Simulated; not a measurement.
# TiB: a listed cell, distorted in several ways

A set of self-consistent runs on TiB under moves of single atoms, random distortions, further strains and shifts, swapped elements, to map its energy surface near the listed cell.

Computed with an electronic-structure code (DFT PBE, scalar-relativistic, plane waves, PAW, unless a step's input says otherwise).

1 further run of the same task is left out (set aside as unsound or not needed).

## 1. The starting structure

The structure is cubic, space group F-43m (No. 216). Conventional cell: a = 4.202 Å, b = 4.202 Å, c = 4.202 Å, α = 90.00°, β = 90.00°, γ = 90.00°. Ti (site symmetry -43m) has 4 B at 1.82 Å as nearest neighbours. B (site symmetry -43m) has 4 Ti at 1.82 Å as nearest neighbours.

Structure file:

```cif
data_structure
_symmetry_space_group_name_H-M 'F-43m'
_symmetry_Int_Tables_number 216
_cell_length_a 4.2020
_cell_length_b 4.2020
_cell_length_c 4.2020
_cell_angle_alpha 90.000
_cell_angle_beta 90.000
_cell_angle_gamma 90.000
_cell_volume 74.19
loop_
_atom_site_label
_atom_site_type_symbol
_atom_site_symmetry_multiplicity
_atom_site_Wyckoff_symbol
_atom_site_fract_x
_atom_site_fract_y
_atom_site_fract_z
_atom_site_occupancy
Ti1 Ti 4 c 0.25000 0.75000 0.75000 1
B1 B 4 a 0.50000 0.00000 0.50000 1
```

The structure comes from the Crystallography Open Database.

## 2. One element swapped, cell strained: Ti → Zn, first probe

Against the listed cell: Zn takes all sites of Ti, and lengths are scaled by 0.907 as a first guess of the size; strain xx, yy, zz, yz, xz, xy = -3.4, -3.4, -3.4, +0.0, +0.0, +0.0 %.

Contents of input.yaml:

```yaml
crystal:
  lattice:
    - [0.0, 1.8400513569, 1.8400513569]
    - [1.8400513569, 0.0, 1.8400513569]
    - [1.8400513569, 1.8400513569, 0.0]
  atoms:
    - { symbol: Zn, position: [0.75, 0.75, 0.75] }
    - { symbol: B, position: [0.0, 0.0, 0.0] }
basis:
  ecutwfc: 420
kpoints:
  mp_grid: { grid: [8, 8, 8] }
hamiltonian:
  xc: pbe
scf:
  occupations: { method: gaussian, width: 0.1 }
output:
  forces: true
  stress: true
  eigenvalues: true
```

Command:

```bash
$ dft run input.yaml --threads 1 --pin off --max-ram 1331MiB --backend cpu --events-out ev --progress --plain --runs-dir out
```

What it wrote, cut to the lines that bear on the results:

```text
Warning: RAYON_NUM_THREADS=1 ignored (pool sized by the plan → 1); use --threads N
[...]
Pseudopotentials: kind: paw
Pseudopotential: Zn, paw, valence charge 12, recommended cutoff 420 eV (normal), Zn.paw
Pseudopotential: B, paw, valence charge 3, recommended cutoff 420 eV (normal), B.paw
Functional definition: PBE
[...]
Crystal: 2 atoms, lattice volume = 12.460 Å³
Basis set: ecut = 420 eV, 259 PW (Γ), exchange–correlation on 36×36×36 points (8 copies of the dense FFT grid, shifted against one another)
Bands: 12, of which v1, the nominal top of the filled ones, is band 8 counted from 1 (7 counted from 0)
Symmetry: 24 space group operations
Space group: F-43m (ITA 216), of the structure as read, at distance tolerance 2.3e-5 Å
k-points: 29 of 512 (time reversal used)
[...]
SCF iter   1: F=—  HF=-3462.541857 eV  |F-HF|=—  |Δ(HF+E_count)|=         —  Δρ=5.22e-2  dr2=2.07e-1  ethr=1.77e-3  ⟨swp⟩=5.3  Hψ=2163  notcnv=0
[...]
SCF iter   7: F=-3462.474472 eV  HF=-3462.474472 eV  |F-HF|=2.14e-11  |Δ(HF+E_count)|=   1.67e-8  Δρ=2.47e-6  dr2=3.24e-10  ethr=3.99e-10  ⟨swp⟩=3.1  Hψ=1331  notcnv=0
[...]
SCF converged after 7 iterations
Free energy (F): -3462.474472 eV
[...]
E sigma→0 (E₀):  -3462.473434 eV
Entropy (-TS):   -0.002076 eV (-1.038 meV/atom)
Fermi energy:    21.448525 eV
[...]
--- Forces (eV/Å), atoms counted from 1 ---
  atom   1  Zn    -0.00000000     0.00000000     0.00000000
  atom   2  B      0.00000000    -0.00000000     0.00000000
[...]
--- Stress (GPa, compression-positive) ---
      390.343152      -0.000000       0.000000
        0.000000     390.343152      -0.000000
        0.000000      -0.000000     390.343152
  P = ⅓ Tr σ = 390.3432 GPa (3903.432 kbar)
--- Band table (eV; the first three rows and the last of 29) ---
  k-point 0: bands = ["3.6002", "8.8063", "8.8063", "8.8063", "10.6113", "10.6113", "28.5335", "28.5335", "28.5335", "36.7736", "36.7736", "36.7736"]
[...]
```

Wall time 0.58 s (1 thread of an x86-64 CPU, shared host); peak memory 0.38 GiB.

## 3. One element swapped, cell strained: Ti → Zn

Changes to input.yaml since step 2:

```diff
@@ -11,3 +11,3 @@
 kpoints:
-  mp_grid: { grid: [8, 8, 8] }
+  mp_grid: { grid: [20, 20, 20] }
 hamiltonian:
@@ -20 +20,2 @@
   eigenvalues: true
+  populations: true
```

Command:

```bash
$ dft run input.yaml --threads 1 --pin off --max-ram 1331MiB --backend cpu --events-out ev --progress --plain --runs-dir out
```

What it wrote, cut to the lines that bear on the results:

```text
Warning: RAYON_NUM_THREADS=1 ignored (pool sized by the plan → 1); use --threads N
[...]
[... 4 set-up lines as earlier in the session ...]
[...]
Crystal: 2 atoms, lattice volume = 12.460 Å³
Basis set: ecut = 420 eV, 259 PW (Γ), exchange–correlation on 36×36×36 points (8 copies of the dense FFT grid, shifted against one another)
Bands: 12, of which v1, the nominal top of the filled ones, is band 8 counted from 1 (7 counted from 0)
[... 2 set-up lines as earlier in the session ...]
k-points: 256 of 8000 (time reversal used)
[...]
SCF converged after 7 iterations
Free energy (F): -3462.482883 eV
[...]
E sigma→0 (E₀):  -3462.481167 eV
Entropy (-TS):   -0.003432 eV (-1.716 meV/atom)
Fermi energy:    21.262348 eV
[...]
--- Forces (eV/Å), atoms counted from 1 ---
  atom   1  Zn    -0.00000000     0.00000000     0.00000000
  atom   2  B      0.00000000    -0.00000000     0.00000000
[...]
--- Stress (GPa, compression-positive) ---
      390.134656       0.000000       0.000000
        0.000000     390.134656      -0.000000
        0.000000      -0.000000     390.134656
  P = ⅓ Tr σ = 390.1347 GPa (3901.347 kbar)
--- Band table (eV; the first three rows and the last of 256) ---
  k-point 0: bands = ["3.6026", "8.7979", "8.7979", "8.7979", "10.5982", "10.5982", "28.5361", "28.5361", "28.5361", "36.7732", "36.7732", "36.7732"]
[...]
--- Löwdin populations: 2 sites ---
  site symbol       q [e]
     0     Zn     10.1666
     1      B      4.7030
  spilling = 0.008694 (of n_electrons = 15.000000)
```

Run time: 4.5 s. Hardware: 1 thread of an x86-64 CPU, shared host; peak memory 0.44 GiB.

Per atom:

| atom | Löwdin electrons |
| --- | --- |
| Zn1 | 10.17 |
| B2 | 4.70 |

## 4. A distortion of lower symmetry

What differs from the listed cell: strain xx, yy, zz, yz, xz, xy = +1.6, +4.4, +4.4, +4.0, -2.7, -2.7 %; atoms moved by 0.03 Å root mean square, at most 0.03 Å.

Contents of input.yaml:

```yaml
crystal:
  lattice:
    - [-0.1140843, 2.27649653, 2.27649653]
    - [2.07677547, 0.02699785, 2.13541438]
    - [2.07677547, 2.13541438, 0.02699785]
  atoms:
    - { symbol: Ti, position: [0.7556283063, 0.7533144389, 0.7533144389] }
    - { symbol: B, position: [-0.0056283063, -0.0033144389, -0.0033144389] }
basis:
  ecutwfc: 420
kpoints:
  mp_grid: { grid: [14, 14, 14] }
hamiltonian:
  xc: pbe
scf:
  occupations: { method: gaussian, width: 0.1 }
output:
  forces: true
  stress: true
  eigenvalues: true
```

Command:

```bash
$ dft run input.yaml --threads 1 --pin off --max-ram 1331MiB --backend cpu --events-out ev --progress --plain --runs-dir out
```

What it wrote, cut to the lines that bear on the results:

```text
Warning: RAYON_NUM_THREADS=1 ignored (pool sized by the plan → 1); use --threads N
[...]
[... 1 set-up line as earlier in the session ...]
Pseudopotential: Ti, paw, valence charge 12, recommended cutoff 420 eV (normal), Ti.paw
[... 2 set-up lines as earlier in the session ...]
[...]
Crystal: 2 atoms, lattice volume = 20.456 Å³
Basis set: ecut = 420 eV, 395 PW (Γ), exchange–correlation on 48×40×40 points (8 copies of the dense FFT grid, shifted against one another)
Bands: 12, of which v1, the nominal top of the filled ones, is band 8 counted from 1 (7 counted from 0)
Symmetry: 2 space group operations
Space group: Cm (ITA 8), of the structure as read, at distance tolerance 2.7e-5 Å
k-points: 744 of 2744 (time reversal used)
[...]
SCF iter   1: F=—  HF=-2652.042088 eV  |F-HF|=—  |Δ(HF+E_count)|=         —  Δρ=9.46e-3  dr2=1.95e-2  ethr=1.77e-3  ⟨swp⟩=4.7  Hψ=45193  notcnv=0
[...]
SCF iter   6: F=-2652.038278 eV  HF=-2652.038278 eV  |F-HF|=9.43e-10  |Δ(HF+E_count)|=   3.50e-8  Δρ=5.64e-6  dr2=2.63e-9  ethr=6.67e-10  ⟨swp⟩=5.7  Hψ=35540  notcnv=0
[...]
SCF converged after 6 iterations
Free energy (F): -2652.038278 eV
[...]
E sigma→0 (E₀):  -2652.036056 eV
Entropy (-TS):   -0.004444 eV (-2.222 meV/atom)
Fermi energy:    13.671079 eV
[...]
--- Forces (eV/Å), atoms counted from 1 ---
  atom   1  Ti     1.24016692    -2.02850193    -2.02850193
  atom   2  B     -1.24016814     2.02850211     2.02850211
[...]
--- Stress (GPa, compression-positive) ---
       81.580420      18.581115      18.581115
       18.581114      85.849800      -9.107792
       18.581114      -9.107792      85.849800
  P = ⅓ Tr σ = 84.4267 GPa (844.267 kbar)
--- Band table (eV; the first three rows and the last of 744) ---
  k-point 0: bands = ["-41.3527", "-17.5788", "-17.5373", "-17.5061", "4.9259", "11.5419", "12.0827", "12.2038", "16.6794", "16.8790", "24.3448", "25.2988"]
[...]
```

Wall time 9.2 s (1 thread of an x86-64 CPU, shared host); peak memory 0.64 GiB.

## 5. A distortion of lower symmetry

Against the listed cell: strain xx, yy, zz, yz, xz, xy = +2.2, +2.2, +2.2, -2.0, -2.0, +2.0 %; atoms moved by 0.10 Å root mean square, at most 0.10 Å.

Contents of input.yaml:

```yaml
crystal:
  lattice:
    - [0.0, 2.10434059, 2.10434059]
    - [2.10434059, 0.0, 2.10434059]
    - [2.18838059, 2.18838059, -0.08404]
  atoms:
    - { symbol: Ti, position: [0.7637398922, 0.7637398922, 0.7087803235] }
    - { symbol: B, position: [-0.0137398922, -0.0137398922, 0.0412196765] }
basis:
  ecutwfc: 420
kpoints:
  mp_grid: { grid: [15, 15, 14] }
hamiltonian:
  xc: pbe
scf:
  occupations: { method: gaussian, width: 0.1 }
output:
  forces: true
  stress: true
  eigenvalues: true
  populations: true
```

Command:

```bash
$ dft run input.yaml --threads 1 --pin off --max-ram 1331MiB --backend cpu --events-out ev --progress --plain --runs-dir out
```

What it wrote, cut to the lines that bear on the results:

```text
Warning: crystal.symmetry: narrowed to the stabiliser of the k-point mesh — unitary ops 6 → 2; excluded 4 operations that carry a point of the 15×15×14 mesh (shift [0, 0, 0]) off the mesh (the run samples exactly the mesh kpoints.mp_grid names, as under crystal.symmetry.detect: false, and [...]
Warning: RAYON_NUM_THREADS=1 ignored (pool sized by the plan → 1); use --threads N
[...]
[... 4 set-up lines as earlier in the session ...]
[...]
Crystal: 2 atoms, lattice volume = 19.754 Å³
Basis set: ecut = 420 eV, 381 PW (Γ), exchange–correlation on 40×40×48 points (8 copies of the dense FFT grid, shifted against one another)
Bands: 12, of which v1, the nominal top of the filled ones, is band 8 counted from 1 (7 counted from 0)
[... 1 set-up line as earlier in the session ...]
k-points: 848 of 3150 (time reversal used)
[...]
SCF iter   1: F=—  HF=-2651.705220 eV  |F-HF|=—  |Δ(HF+E_count)|=         —  Δρ=1.21e-2  dr2=2.46e-2  ethr=1.77e-3  ⟨swp⟩=4.7  Hψ=52052  notcnv=0
[...]
SCF iter   6: F=-2651.699620 eV  HF=-2651.699620 eV  |F-HF|=2.44e-10  |Δ(HF+E_count)|=   5.40e-9  Δρ=5.28e-6  dr2=2.70e-9  ethr=6.67e-10  ⟨swp⟩=5.8  Hψ=43051  notcnv=0
[...]
SCF converged after 6 iterations
Free energy (F): -2651.699620 eV
[...]
E sigma→0 (E₀):  -2651.696941 eV
Entropy (-TS):   -0.005358 eV (-2.679 meV/atom)
Fermi energy:    14.315704 eV
[...]
--- Forces (eV/Å), atoms counted from 1 ---
  atom   1  Ti     2.04203509     2.04203509    -2.01807199
  atom   2  B     -2.04200394    -2.04200394     2.01803328
[...]
--- Stress (GPa, compression-positive) ---
       93.249607      19.784070     -19.540439
       19.784070      93.249607     -19.540439
      -19.540438     -19.540438      93.245803
  P = ⅓ Tr σ = 93.2483 GPa (932.483 kbar)
--- Band table (eV; the first three rows and the last of 848) ---
  k-point 0: bands = ["-40.6925", "-17.0579", "-16.7836", "-16.7803", "5.3880", "12.0311", "12.9279", "12.9309", "17.3541", "17.3548", "24.7041", "25.6507"]
[...]
--- Löwdin populations: 2 sites ---
  site symbol       q [e]
     0     Ti     11.4034
     1      B      3.5678
  spilling = 0.001916 (of n_electrons = 15.000000)
```

Run time: 14 s. Hardware: 1 thread of an x86-64 CPU, shared host; peak memory 0.65 GiB.

Per atom:

| atom | Löwdin electrons |
| --- | --- |
| Ti1 | 11.40 |
| B2 | 3.57 |

(Continued in part 2 of 2.)
